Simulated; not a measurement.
# BaAg2As2: element swaps in one structure, part 2 of 4

Aim: put other elements on the sites of BaAg2As2 (Ag → Au, As → Bi; Ag → Li), relax each crystal within the symmetry of the start, and see how size, gap and stability follow.

DFT PBEsol, scalar-relativistic, plane waves, PAW.

## (4) Rough relaxation on the coarse mesh (BaBi2Au2)

input.yaml reads:

```yaml
crystal:
  lattice:
    - [-2.3249734786, 2.3249734786, 5.8074184042]
    - [2.3249734786, -2.3249734786, 5.8074184042]
    - [2.3249734786, 2.3249734786, -5.8074184042]
  atoms:
    - { symbol: Ba, position: [0.0, 0.0, 0.0] }
    - { symbol: Au, position: [0.75, 0.25, 0.5] }
    - { symbol: Au, position: [0.25, 0.75, 0.5] }
    - { symbol: Bi, position: [0.3830408173, 0.3830408173, 0.0] }
    - { symbol: Bi, position: [0.6169591827, 0.6169591827, 0.0] }
basis:
  ecutwfc: 420
kpoints:
  mp_grid: { grid: [6, 6, 6] }
hamiltonian:
  xc: pbesol
scf:
  occupations: { method: gaussian, width: 0.1 }
output:
  forces: true
  stress: true
  eigenvalues: true
relax:
  adjacent_minimum: "off"
  f_tol: 0.05
  max_steps: 60
  cell: { stress_tol: 0.5 }
```

Started as:

```sh
dft run input.yaml --threads 1 --pin off --max-ram 2560MiB --backend cpu --events-out ev --progress --plain --runs-dir out
```

Output:

```text
Warning: RAYON_NUM_THREADS=1 ignored (pool sized by the plan → 1); use --threads N
basis.fft_grid_basis auto: the FFT boxes are laid along the combinations [[1, 0, 1], [0, 1, 1], [0, 0, 1]] of the cell's own vectors, 4.650, 4.650 and 6.674 Å long. The dense box has 32×32×45 points. Along the cell's own vectors, as sized, it would have 45×45×45, 1.98 times as many. Of the 16 symmetry operations that the crystal satisfies within crystal.symmetry.tolerance (time reversal apart; of a slab, those that keep its plane) the dense box along the cell's own vectors carries 16, and the one as laid loses 12 of those. basis.fft_grid_basis: typed keeps the cell's own vectors: state it where this run's energies or levels are differenced outside the engine with another run's, or held beside a run that keeps those vectors.
Engine: dft, x86_64-unknown-linux-gnu
Pseudopotentials: kind: paw
Pseudopotential: Ba, paw, valence charge 10, recommended cutoff 420 eV (normal), Ba.paw
Pseudopotential: Au, paw, valence charge 19, recommended cutoff 420 eV (normal), Au.paw
Pseudopotential: Bi, paw, valence charge 15, recommended cutoff 420 eV (normal), Bi.paw
Functional definition: PBEsol
  exchange = pbesol_x
  correlation = pbesol_c
Crystal: 5 atoms, lattice volume = 125.568 Å³
Basis set: ecut = 420 eV, 2427 PW (Γ), FFT grids on a1+a3, a2+a3, a3, exchange–correlation on 64×64×90 points (8 copies of the dense FFT grid, shifted against one another)
Bands: 47, of which v1, the nominal top of the filled ones, is band 39 counted from 1 (38 counted from 0)
Symmetry: 16 space group operations
Space group: I4/mmm (ITA 139), of the structure as read, at distance tolerance 5.0e-5 Å
k-points: 30 of 216
Non-local potential: Ba, projectors of the file, l = 0: 3, l = 1: 2, l = 2: 2, l = 3: 2
Non-local potential: Au, projectors of the file, l = 0: 3, l = 1: 2, l = 2: 2, l = 3: 1
Non-local potential: Bi, projectors of the file, l = 0: 2, l = 1: 2, l = 2: 2, l = 3: 2
PAW form: soft (Blöchl's): semilocal exchange-correlation on the pseudo side does not see the compensation charge
PAW frozen core: Ba, regenerated for the run's functional, and the local potential with it (the file was generated under x = pbe(κ = 0.804, μ = 0.2195149727645171), c = pbe(β = 0.06672455060314922))
PAW frozen core: Au, regenerated for the run's functional, and the local potential with it (the file was generated under x = pbe(κ = 0.804, μ = 0.2195149727645171), c = pbe(β = 0.06672455060314922))
PAW frozen core: Bi, regenerated for the run's functional, and the local potential with it (the file was generated under x = pbe(κ = 0.804, μ = 0.2195149727645171), c = pbe(β = 0.06672455060314922))
PAW one-centre angular grid: Ba, 194 points (default); XC on 64 Gauss nodes
PAW one-centre angular grid: Au, 590 points (default); XC on 64 Gauss nodes
PAW one-centre angular grid: Bi, 590 points (default); XC on 64 Gauss nodes
Initial density: superposition of atomic densities (neutral atoms: chi_scale 0, normalization atom), corrected by the library's trained network
Initial wavefunctions: pseudopotential atomic-orbital guess
Functional: x = pbesol(κ = 0.804, μ = 0.12345679012345678), c = pbesol(β = 0.046)
SCF iter   1: F=—  HF=-56362.192366 eV  |F-HF|=—  |Δ(HF+E_count)|=         —  Δρ=2.86e-3  dr2=1.28e-2  ethr=1.77e-3  ⟨swp⟩=9.4  Hψ=6338  notcnv=0  defer=3
preconditioner: auto → Kerker (q_TF=auto, 2.520 Å⁻¹)  [metal: Δε(μ)=0.087 eV  Ē_g=14.932 eV  σ=0.100 eV  W_gap=0.39  n_scr=32 (ndim 8)  ℏωp=25.7 eV  f_vac=0.000  D(μ)=2.46/eV (n_scr^D=10)]
SCF iter   2: F=—  HF=-56362.190527 eV  |F-HF|=—  |Δ(HF+E_count)|=   1.84e-3  Δρ=1.59e-3  dr2=5.11e-3  ethr=1.65e-5  ⟨swp⟩=3.0  Hψ=2839  notcnv=0  defer=5
SCF iter   3: F=—  HF=-56362.189415 eV  |F-HF|=—  |Δ(HF+E_count)|=   1.11e-3  Δρ=4.28e-4  dr2=4.40e-4  ethr=6.55e-6  ⟨swp⟩=2.1  Hψ=2262  notcnv=0  defer=5
SCF iter   4: F=—  HF=-56362.189336 eV  |F-HF|=—  |Δ(HF+E_count)|=   7.96e-5  Δρ=1.39e-4  dr2=4.94e-5  ethr=5.64e-7  ⟨swp⟩=2.1  Hψ=2269  notcnv=0  defer=5
SCF iter   5: F=—  HF=-56362.189319 eV  |F-HF|=—  |Δ(HF+E_count)|=   1.69e-5  Δρ=4.33e-5  dr2=4.16e-6  ethr=6.34e-8  ⟨swp⟩=2.1  Hψ=2253  notcnv=0  defer=5
SCF iter   6: F=—  HF=-56362.189319 eV  |F-HF|=—  |Δ(HF+E_count)|=   3.46e-8  Δρ=1.79e-5  dr2=1.26e-6  ethr=5.33e-9  ⟨swp⟩=2.0  Hψ=2282  notcnv=0  defer=5
SCF iter   7: F=—  HF=-56362.189318 eV  |F-HF|=—  |Δ(HF+E_count)|=   2.20e-7  Δρ=6.07e-6  dr2=1.57e-7  ethr=1.61e-9  ⟨swp⟩=2.0  Hψ=2021  notcnv=0  defer=5
SCF iter   8: F=-56362.189318 eV  HF=-56362.189318 eV  |F-HF|=3.23e-8  |Δ(HF+E_count)|=   3.61e-8  Δρ=2.57e-6  dr2=3.89e-8  ethr=1.28e-10  ⟨swp⟩=10.9  Hψ=7349  notcnv=0
SCF 1 converged in 8 iterations: F = -56362.189318 eV  dr2 = 3.89e-8
relax step   1: F+E_penalty+E_count = -56362.18931841 eV  Δ(F+E_penalty+E_count) = +0.000e0 eV  max|allowed force component| = 2.039e0 eV/Å  Δτ_max = 0.0000 Å  P = +10.398 GPa  Ω = 125.568 Å³  (8 SCF iters, dr2 threshold 1.00e-7 eV, accepted)
Crystal: 5 atoms, lattice volume = 141.020 Å³
Basis set: ecut = 420 eV, 2745 PW (Γ), FFT grids on a1+a3, a2+a3, a3, exchange–correlation on 64×64×90 points (8 copies of the dense FFT grid, shifted against one another)
Initial density: handed on by an earlier stage of this run
Initial wavefunctions: those handed on with the density
iter 1 solved again at ethr=1.69e-3 eV; its pass at ethr=3.10e-3 eV (dr2=1.32e0 eV) is discarded
SCF iter   1: F=—  HF=-56363.153232 eV  |F-HF|=—  |Δ(HF+E_count)|=         —  Δρ=1.43e-2  dr2=1.32e0  ethr=1.69e-3  ⟨swp⟩=1.6  Hψ=9656  notcnv=0
preconditioner: auto → Kerker (q_TF=auto, 2.472 Å⁻¹)  [metal: Δε(μ)=0.020 eV  Ē_g=14.841 eV  σ=0.100 eV  W_gap=0.11  n_scr=32 (ndim 8)  ℏωp=24.2 eV  f_vac=0.000  D(μ)=1.96/eV (n_scr^D=10)]
SCF iter   2: F=—  HF=-56362.964917 eV  |F-HF|=—  |Δ(HF+E_count)|=   1.88e-1  Δρ=7.96e-3  dr2=5.27e-1  ethr=1.69e-3  ⟨swp⟩=2.9  Hψ=2473  notcnv=0
SCF iter   3: F=—  HF=-56362.850977 eV  |F-HF|=—  |Δ(HF+E_count)|=   1.14e-1  Δρ=2.75e-3  dr2=7.34e-2  ethr=6.75e-4  ⟨swp⟩=3.0  Hψ=2383  notcnv=0  defer=69
SCF iter   4: F=—  HF=-56362.832204 eV  |F-HF|=—  |Δ(HF+E_count)|=   1.88e-2  Δρ=9.81e-4  dr2=3.40e-3  ethr=9.42e-5  ⟨swp⟩=2.3  Hψ=2386  notcnv=0  defer=69
SCF iter   5: F=—  HF=-56362.831409 eV  |F-HF|=—  |Δ(HF+E_count)|=   7.95e-4  Δρ=3.76e-4  dr2=2.90e-4  ethr=4.35e-6  ⟨swp⟩=2.0  Hψ=2402  notcnv=0  defer=69
SCF iter   6: F=—  HF=-56362.831401 eV  |F-HF|=—  |Δ(HF+E_count)|=   7.27e-6  Δρ=1.08e-4  dr2=2.61e-5  ethr=3.72e-7  ⟨swp⟩=2.0  Hψ=2569  notcnv=0  defer=69
SCF iter   7: F=—  HF=-56362.831399 eV  |F-HF|=—  |Δ(HF+E_count)|=   2.29e-6  Δρ=2.51e-5  dr2=1.34e-6  ethr=3.35e-8  ⟨swp⟩=2.1  Hψ=2468  notcnv=0  defer=69
SCF iter   8: F=-56362.831399 eV  HF=-56362.831399 eV  |F-HF|=9.99e-8  |Δ(HF+E_count)|=   4.13e-8  Δρ=8.38e-6  dr2=1.94e-7  ethr=6.41e-10  ⟨swp⟩=13.8  Hψ=9225  notcnv=0
SCF 2 converged in 8 iterations: F = -56362.831399 eV  dr2 = 1.94e-7
relax step   2: F+E_penalty+E_count = -56362.83139891 eV  Δ(F+E_penalty+E_count) = -6.421e-1 eV  max|allowed force component| = 6.508e-1 eV/Å  Δτ_max = 0.1805 Å  P = +2.048 GPa  Ω = 141.020 Å³  energy of the carried Pulay correction = -3.202e-3 eV  (8 SCF iters, dr2 threshold 5.00e-7 eV, accepted)
Crystal: 5 atoms, lattice volume = 147.309 Å³
Basis set: ecut = 420 eV, 2897 PW (Γ), FFT grids on a1+a3, a2+a3, a3, exchange–correlation on 64×64×90 points (8 copies of the dense FFT grid, shifted against one another)
iter 1 solved again at ethr=2.18e-4 eV; its pass at ethr=3.10e-3 eV (dr2=1.70e-1 eV) is discarded
SCF iter   1: F=—  HF=-56362.919923 eV  |F-HF|=—  |Δ(HF+E_count)|=         —  Δρ=6.45e-3  dr2=1.71e-1  ethr=2.18e-4  ⟨swp⟩=2.2  Hψ=8600  notcnv=0
preconditioner: auto → Kerker (q_TF=auto, 2.454 Å⁻¹)  [metal: Δε(μ)=0.075 eV  Ē_g=14.370 eV  σ=0.100 eV  W_gap=0.40  n_scr=32 (ndim 8)  ℏωp=23.7 eV  f_vac=0.000  D(μ)=2.00/eV (n_scr^D=10)]
SCF iter   2: F=—  HF=-56362.889220 eV  |F-HF|=—  |Δ(HF+E_count)|=   3.07e-2  Δρ=2.78e-3  dr2=4.57e-2  ethr=2.18e-4  ⟨swp⟩=2.1  Hψ=2017  notcnv=0
SCF iter   3: F=—  HF=-56362.881425 eV  |F-HF|=—  |Δ(HF+E_count)|=   7.79e-3  Δρ=1.16e-3  dr2=6.58e-3  ethr=5.86e-5  ⟨swp⟩=2.0  Hψ=2005  notcnv=0
SCF iter   4: F=—  HF=-56362.879913 eV  |F-HF|=—  |Δ(HF+E_count)|=   1.51e-3  Δρ=4.93e-4  dr2=9.59e-4  ethr=8.43e-6  ⟨swp⟩=2.3  Hψ=2674  notcnv=0  defer=1
SCF iter   5: F=—  HF=-56362.879760 eV  |F-HF|=—  |Δ(HF+E_count)|=   1.53e-4  Δρ=4.11e-4  dr2=3.29e-4  ethr=1.23e-6  ⟨swp⟩=2.9  Hψ=2713  notcnv=0  defer=1
SCF iter   6: F=—  HF=-56362.879659 eV  |F-HF|=—  |Δ(HF+E_count)|=   1.01e-4  Δρ=3.30e-5  dr2=2.84e-6  ethr=4.22e-7  ⟨swp⟩=2.2  Hψ=2477  notcnv=0  defer=1
SCF iter   7: F=-56362.879658 eV  HF=-56362.879658 eV  |F-HF|=2.97e-7  |Δ(HF+E_count)|=   7.51e-7  Δρ=1.45e-5  dr2=4.54e-7  ethr=6.41e-10  ⟨swp⟩=11.9  Hψ=9338  notcnv=0
SCF 3 converged in 7 iterations: F = -56362.879658 eV  dr2 = 4.54e-7
relax step   3: F+E_penalty+E_count = -56362.87965797 eV  Δ(F+E_penalty+E_count) = -4.826e-2 eV  max|allowed force component| = 7.982e-2 eV/Å  Δτ_max = 0.0538 Å  P = -1.281 GPa  Ω = 147.309 Å³  energy of the carried Pulay correction = -4.402e-3 eV  (7 SCF iters, dr2 threshold 5.00e-7 eV, accepted)
[... from here on, the SCF cycles and remarks between the steps are left out ...]
relax step   4: F+E_penalty+E_count = -56362.89322754 eV  Δ(F+E_penalty+E_count) = -1.357e-2 eV  max|allowed force component| = 3.080e-2 eV/Å  Δτ_max = 0.0060 Å  P = -0.358 GPa  Ω = 145.057 Å³  energy of the carried Pulay correction = -3.978e-3 eV  (7 SCF iters, dr2 threshold 5.00e-7 eV, accepted)
relax step   5: F+E_penalty+E_count = -56362.89931147 eV  Δ(F+E_penalty+E_count) = -6.084e-3 eV  max|allowed force component| = 1.686e-3 eV/Å  Δτ_max = 0.0011 Å  P = -0.137 GPa  Ω = 144.534 Å³  energy of the carried Pulay correction = -3.879e-3 eV  (5 SCF iters, dr2 threshold 5.00e-7 eV, accepted)
relax step   6: F+E_penalty+E_count = -56362.90274944 eV  Δ(F+E_penalty+E_count) = -3.438e-3 eV  max|allowed force component| = 2.795e-1 eV/Å  Δτ_max = 0.0169 Å  P = +0.548 GPa  Ω = 143.246 Å³  energy of the carried Pulay correction = -3.633e-3 eV  (7 SCF iters, dr2 threshold 5.00e-7 eV, accepted)
relax step   7: F+E_penalty+E_count = -56362.90929789 eV  Δ(F+E_penalty+E_count) = -6.548e-3 eV  max|allowed force component| = 6.335e-2 eV/Å  Δτ_max = 0.0062 Å  P = +0.252 GPa  Ω = 144.027 Å³  energy of the carried Pulay correction = -3.783e-3 eV  (6 SCF iters, dr2 threshold 5.00e-7 eV, accepted)
relax step   8: F+E_penalty+E_count = -56362.91082124 eV  Δ(F+E_penalty+E_count) = -1.523e-3 eV  max|allowed force component| = 2.747e-2 eV/Å  Δτ_max = 0.0097 Å  P = +0.155 GPa  Ω = 144.421 Å³  energy of the carried Pulay correction = -3.858e-3 eV  (6 SCF iters, dr2 threshold 2.51e-7 eV, accepted)
relax step   9: F+E_penalty+E_count = -56362.91888195 eV  Δ(F+E_penalty+E_count) = -8.061e-3 eV  max|allowed force component| = 8.972e-2 eV/Å  Δτ_max = 0.0694 Å  P = -0.357 GPa  Ω = 146.101 Å³  energy of the carried Pulay correction = -4.176e-3 eV  (10 SCF iters, accepted)
relax step  10: F+E_penalty+E_count = -56362.91563817 eV  Δ(F+E_penalty+E_count) = +3.244e-3 eV  max|allowed force component| = 1.229e-2 eV/Å  Δτ_max = 0.0425 Å  P = +0.069 GPa  Ω = 144.952 Å³  energy of the carried Pulay correction = -3.959e-3 eV  (7 SCF iters, dr2 threshold 5.00e-7 eV, accepted)
relax step  11: F+E_penalty+E_count = -56362.92173768 eV  Δ(F+E_penalty+E_count) = -6.100e-3 eV  max|allowed force component| = 3.079e-2 eV/Å  Δτ_max = 0.0253 Å  P = +0.039 GPa  Ω = 145.173 Å³  energy of the carried Pulay correction = -4.001e-3 eV  (9 SCF iters, accepted)
relax step  12: F+E_penalty+E_count = -56362.90835679 eV  Δ(F+E_penalty+E_count) = +1.338e-2 eV  max|allowed force component| = 1.073e-1 eV/Å  Δτ_max = 0.0545 Å  P = +0.061 GPa  Ω = 145.246 Å³  energy of the carried Pulay correction = -4.014e-3 eV  (9 SCF iters, rejected (line search))
relax step  13: F+E_penalty+E_count = -56362.92263208 eV  Δ(F+E_penalty+E_count) = -8.944e-4 eV  max|allowed force component| = 1.773e-2 eV/Å  Δτ_max = 0.0107 Å  P = -0.016 GPa  Ω = 145.361 Å³  energy of the carried Pulay correction = -4.036e-3 eV  (9 SCF iters, accepted)
Basis set: ecut = 420 eV, 2851 PW (Γ), FFT grids on a1+a3, a2+a3, a3, exchange–correlation on 72×72×90 points (8 copies of the dense FFT grid, shifted against one another)
Initial wavefunctions: pseudopotential atomic-orbital guess (no wavefunctions were taken with the density)
iter 1 solved again at ethr=1.19e-6 eV; its pass at ethr=3.10e-3 eV (dr2=9.26e-4 eV) is discarded
SCF iter   1: F=—  HF=-56362.921795 eV  |F-HF|=—  |Δ(HF+E_count)|=         —  Δρ=1.87e-3  dr2=1.35e-4  ethr=1.19e-6  ⟨swp⟩=3.7  Hψ=10288  notcnv=0
preconditioner: auto → Kerker (q_TF=auto, 2.459 Å⁻¹)  [metal: Δε(μ)=0.013 eV  Ē_g=14.365 eV  σ=0.100 eV  W_gap=0.07  n_scr=36 (ndim 8)  ℏωp=23.9 eV  f_vac=0.001  D(μ)=1.77/eV (n_scr^D=10)]
SCF iter   2: F=—  HF=-56362.929074 eV  |F-HF|=—  |Δ(HF+E_count)|=   7.28e-3  Δρ=9.51e-4  dr2=3.24e-5  ethr=1.73e-7  ⟨swp⟩=2.0  Hψ=2392  notcnv=0
SCF iter   3: F=—  HF=-56362.931369 eV  |F-HF|=—  |Δ(HF+E_count)|=   2.29e-3  Δρ=6.46e-5  dr2=8.66e-7  ethr=4.16e-8  ⟨swp⟩=2.0  Hψ=2034  notcnv=0
SCF iter   4: F=—  HF=-56362.931374 eV  |F-HF|=—  |Δ(HF+E_count)|=   4.50e-6  Δρ=4.68e-6  dr2=3.70e-8  ethr=1.11e-9  ⟨swp⟩=2.1  Hψ=2543  notcnv=0
SCF iter   5: F=—  HF=-56362.931374 eV  |F-HF|=—  |Δ(HF+E_count)|=   6.20e-9  Δρ=1.77e-6  dr2=1.11e-8  ethr=6.41e-12  ⟨swp⟩=7.8  Hψ=7316  notcnv=0
SCF iter   6: F=-56362.931374 eV  HF=-56362.931374 eV  |F-HF|=1.19e-9  |Δ(HF+E_count)|=  4.80e-10  Δρ=8.18e-7  dr2=2.25e-9  ethr=6.41e-12  ⟨swp⟩=5.0  Hψ=5232  notcnv=0
SCF 14 converged in 6 iterations: F = -56362.931374 eV  dr2 = 2.25e-9
relax step  14: F+E_penalty+E_count = -56362.93137378 eV  Δ(F+E_penalty+E_count) = -8.742e-3 eV  max|allowed force component| = 1.772e-2 eV/Å  Δτ_max = 0.0000 Å  P = +0.099 GPa  Ω = 145.361 Å³  stress off target by 1.40e-1 GPa  SCF on the basis re-selected at this cell (its energy is not comparable with the rows above)  (6 SCF iters)
basis re-selected at this cell: Δ(F+E_penalty+E_count) = -8.742e-3 eV, ΔP = +0.115 GPa vs the last step (what re-selecting the basis moved, of the pressure what is left beyond the Pulay correction that the steps carried, after the strain that the cell walked since its last selection, with what the two solves' SCF thresholds leave and, on support functions, any second-order correction that the steps lacked; it is no measure of the basis error at this ecutwfc). The dense FFT grid was sized anew with the basis: this SCF ran on 36×36×45 points, the steps before it on 32×32×45, so part of this shift can come from that change (see relax.cell in the input reference). This SCF's stress stands 1.40e-1 GPa from its target on what of the cell is left free (relax.cell.stress_tol is 5.00e-1 GPa) and its largest allowed force component is 1.77e-2 eV/Å (relax.f_tol is 5.00e-2 eV/Å): within both
SCF converged after 6 iterations
Free energy (F): -56362.931374 eV
Harris-Foulkes:  -56362.931374 eV  (|F-HF|=1.19e-9)
Internal energy: -56362.922520 eV  (E = F + TS)
E sigma→0 (E₀):  -56362.926947 eV
Entropy (-TS):   -0.008854 eV (-1.771 meV/atom)
Fermi energy:    12.432582 eV
--- Per-component energies (eV) ---
  E_band       = -900.964583
  E_kinetic    = 1987.294115
  E_local      = -9258.062165  (includes V_loc(G=0)·N_el)
  E_nonlocal   = 1335.005839
  E_hartree    = 3675.317813
  E_xc         = -920.869530
  E_vxc        = -973.767205  (∫ρ·V_xc dr)
  E_paw        = -45292.862906  (= ΣΔE_a)
  E_vpaw       = -1342.076771  (= ΣTr[D̂ρ^β])
  E_aug_tail   = 0.001800  (compensation charges beyond the density's cutoff)
  E_ewald      = -7889.697382
  E_core_change = 0.949896  (= ΣΔE_core)
  E_smearing   = -0.008854  (= −TS)
  E_closure    = 0.000000  (closes the sum)
  Σ components = -56362.931374   (vs F -56362.931374, Δ=0.00e0)
--- Forces (eV/Å), atoms counted from 1 ---
  atom   1  Ba     0.00000000     0.00000000     0.00000000
  atom   2  Au     0.00000000     0.00000000     0.00000000
  atom   3  Au    -0.00000000     0.00000000     0.00000000
  atom   4  Bi     0.00000000     0.00000000    -0.01771578
  atom   5  Bi     0.00000000     0.00000000     0.01771578
  max |Σ_I F_I| component: 2.26e-17 eV/Å
--- Stress (GPa, compression-positive) ---
        0.140046       0.000000       0.000000
        0.000000       0.140046       0.000000
        0.000000       0.000000       0.015559
  P = ⅓ Tr σ = 0.0986 GPa (0.986 kbar)
--- Band table (eV; the first three rows and the last of 30) ---
  k-point 0: bands = ["-93.3919", "-93.3917", "-44.8079", "-44.8079", "-44.8021", "-44.8021", "-44.7659", "-44.7650", "-15.9930", "-10.6501", "-10.5369", "-10.5369", "-10.4652", "-10.4616", "-10.4513", "-10.4513", "-10.4456", "-10.4228", "-10.3821", "-1.1912", "-1.1679", "-1.1679", "-0.1197", "1.7429", "6.4634", "7.2281", "7.2281", "7.3594", "7.9141", "7.9141", "8.1470", "8.2556", "8.3091", "8.7711", "8.8122", "10.0301", "10.0301", "11.2208", "12.2631", "12.2631", "12.5392", "13.0064", "14.4603", "15.1590", "16.2352", "17.0279", "17.0279"]
  k-point 1: bands = ["-93.3918", "-93.3917", "-44.8081", "-44.8064", "-44.8037", "-44.8020", "-44.7658", "-44.7651", "-15.9916", "-10.6506", "-10.5408", "-10.5382", "-10.4644", "-10.4606", "-10.4520", "-10.4509", "-10.4440", "-10.4240", "-10.3816", "-1.2604", "-1.1877", "-1.1853", "0.1411", "1.7387", "6.4572", "7.1624", "7.3434", "7.5375", "7.5881", "7.6840", "8.1366", "8.2482", "8.2879", "8.4381", "8.7178", "9.3201", "10.2788", "11.1835", "11.4115", "13.3166", "13.8884", "13.9762", "14.2795", "15.7449", "15.8576", "16.0741", "16.6145"]
  k-point 2: bands = ["-93.3918", "-93.3918", "-44.8083", "-44.8069", "-44.8033", "-44.8018", "-44.7655", "-44.7653", "-15.9890", "-10.6515", "-10.5487", "-10.5406", "-10.4627", "-10.4596", "-10.4523", "-10.4494", "-10.4404", "-10.4272", "-10.3806", "-1.2946", "-1.2201", "-1.1848", "0.4623", "1.7477", "6.2150", "6.6734", "7.4542", "7.4614", "7.6673", "7.8750", "8.1148", "8.1241", "8.2529", "8.3932", "8.5385", "9.1280", "10.1476", "10.7207", "10.8275", "13.6543", "13.9558", "14.9626", "15.4162", "15.7903", "16.1440", "16.2192", "17.2024"]
  k-point 29: bands = ["-93.3919", "-93.3917", "-44.8079", "-44.8079", "-44.8021", "-44.8021", "-44.7659", "-44.7650", "-15.9924", "-10.6530", "-10.5443", "-10.5443", "-10.4720", "-10.4548", "-10.4436", "-10.4436", "-10.4351", "-10.4333", "-10.3784", "-1.3443", "-1.1683", "-1.1683", "0.5188", "1.0421", "6.7533", "7.2322", "7.2322", "7.3666", "7.7337", "7.7946", "7.7946", "8.1343", "8.2564", "8.8121", "9.9423", "9.9423", "10.7314", "10.7660", "12.0559", "13.3824", "13.7501", "13.7501", "14.7861", "15.0308", "15.2974", "15.2974", "15.3149"]
--- Relaxed structure (13 steps of the walk, 12 accepted, 1 SCFs on fresh bases) ---
  F+E_penalty+E_count = -56362.93137378 eV   max|allowed force component| = 1.772e-2 eV/Å   (the final SCF, on the basis selected at the relaxed cell)
  cell:  # Å, volume = 145.3608 Å³
    - [-2.5570631100275065, 2.5570631100275065, 5.557817474221418]
    - [2.5570631100275065, -2.5570631100275065, 5.557817474221418]
    - [2.5570631100275065, 2.5570631100275065, -5.557817474221418]
  atoms:
    - { symbol: Ba, position: [2.389665569434064e-19, 2.389665569434067e-19, 3.7121169951935377e-34] }
    - { symbol: Au, position: [0.7499999999999998, 0.25, 0.49999999999999994] }
    - { symbol: Au, position: [0.25, 0.7499999999999998, 0.49999999999999994] }
    - { symbol: Bi, position: [0.36327864276778843, 0.36327864276778843, 4.642568561031672e-34] }
    - { symbol: Bi, position: [0.6367213572322115, 0.6367213572322115, 6.141913753457816e-34] }
```

It took 87 s on 1 thread of Intel Xeon 6975P-C (Granite Rapids), shared host; peak memory 0.57 GiB.

Relaxation path:

| step | energy from step 1 (eV/cell) | largest force component (eV/Å) | pressure (GPa) | volume (Å³) |
| --- | --- | --- | --- | --- |
| 1 | 0.0000 | 2.0393 | 10.40 | 125.57 |
| 2 | -0.6421 | 0.6508 | 2.05 | 141.02 |
| 3 | -0.6903 | 0.0798 | -1.28 | 147.31 |
| 4 | -0.7039 | 0.0308 | -0.36 | 145.06 |
| 5 | -0.7100 | 0.0017 | -0.14 | 144.53 |
| 6 | -0.7134 | 0.2795 | 0.55 | 143.25 |
| 7 | -0.7200 | 0.0633 | 0.25 | 144.03 |
| 8 | -0.7215 | 0.0275 | 0.16 | 144.42 |
| 9 | -0.7296 | 0.0897 | -0.36 | 146.10 |
| 10 | -0.7263 | 0.0123 | 0.07 | 144.95 |
| 11 | -0.7324 | 0.0308 | 0.04 | 145.17 |
| 12 | -0.7190 | 0.1073 | 0.06 | 145.25 |
| 13 | -0.7333 | 0.0177 | -0.02 | 145.36 |
| 14 | -0.7421 | 0.0177 | 0.10 | 145.36 |

Step 1 is the start. Step 14 repeats the geometry before it on a plane-wave basis chosen anew for that cell, so its energy need not be comparable with the rows above. Step 12 was tried and not accepted. 

Lengths and angles in the start's conventional setting:

|  | before | after | change |
| --- | --- | --- | --- |
| a (Å) | 4.650 | 5.114 | +10.0 % |
| b (Å) | 4.650 | 5.114 | +10.0 % |
| c (Å) | 11.615 | 11.116 | -4.3 % |
| volume (Å³/atom) | 25.11 | 29.07 | +15.8 % |
| shortest distance (Å) | 2.717 | 2.850 | +4.9 % |
| space group (0.01 Å) | I4/mmm | I4/mmm | same |

The run keeps the 16 symmetry operations of the start, so it could not have lowered the symmetry.

(Part 2 of 4 ends here.)
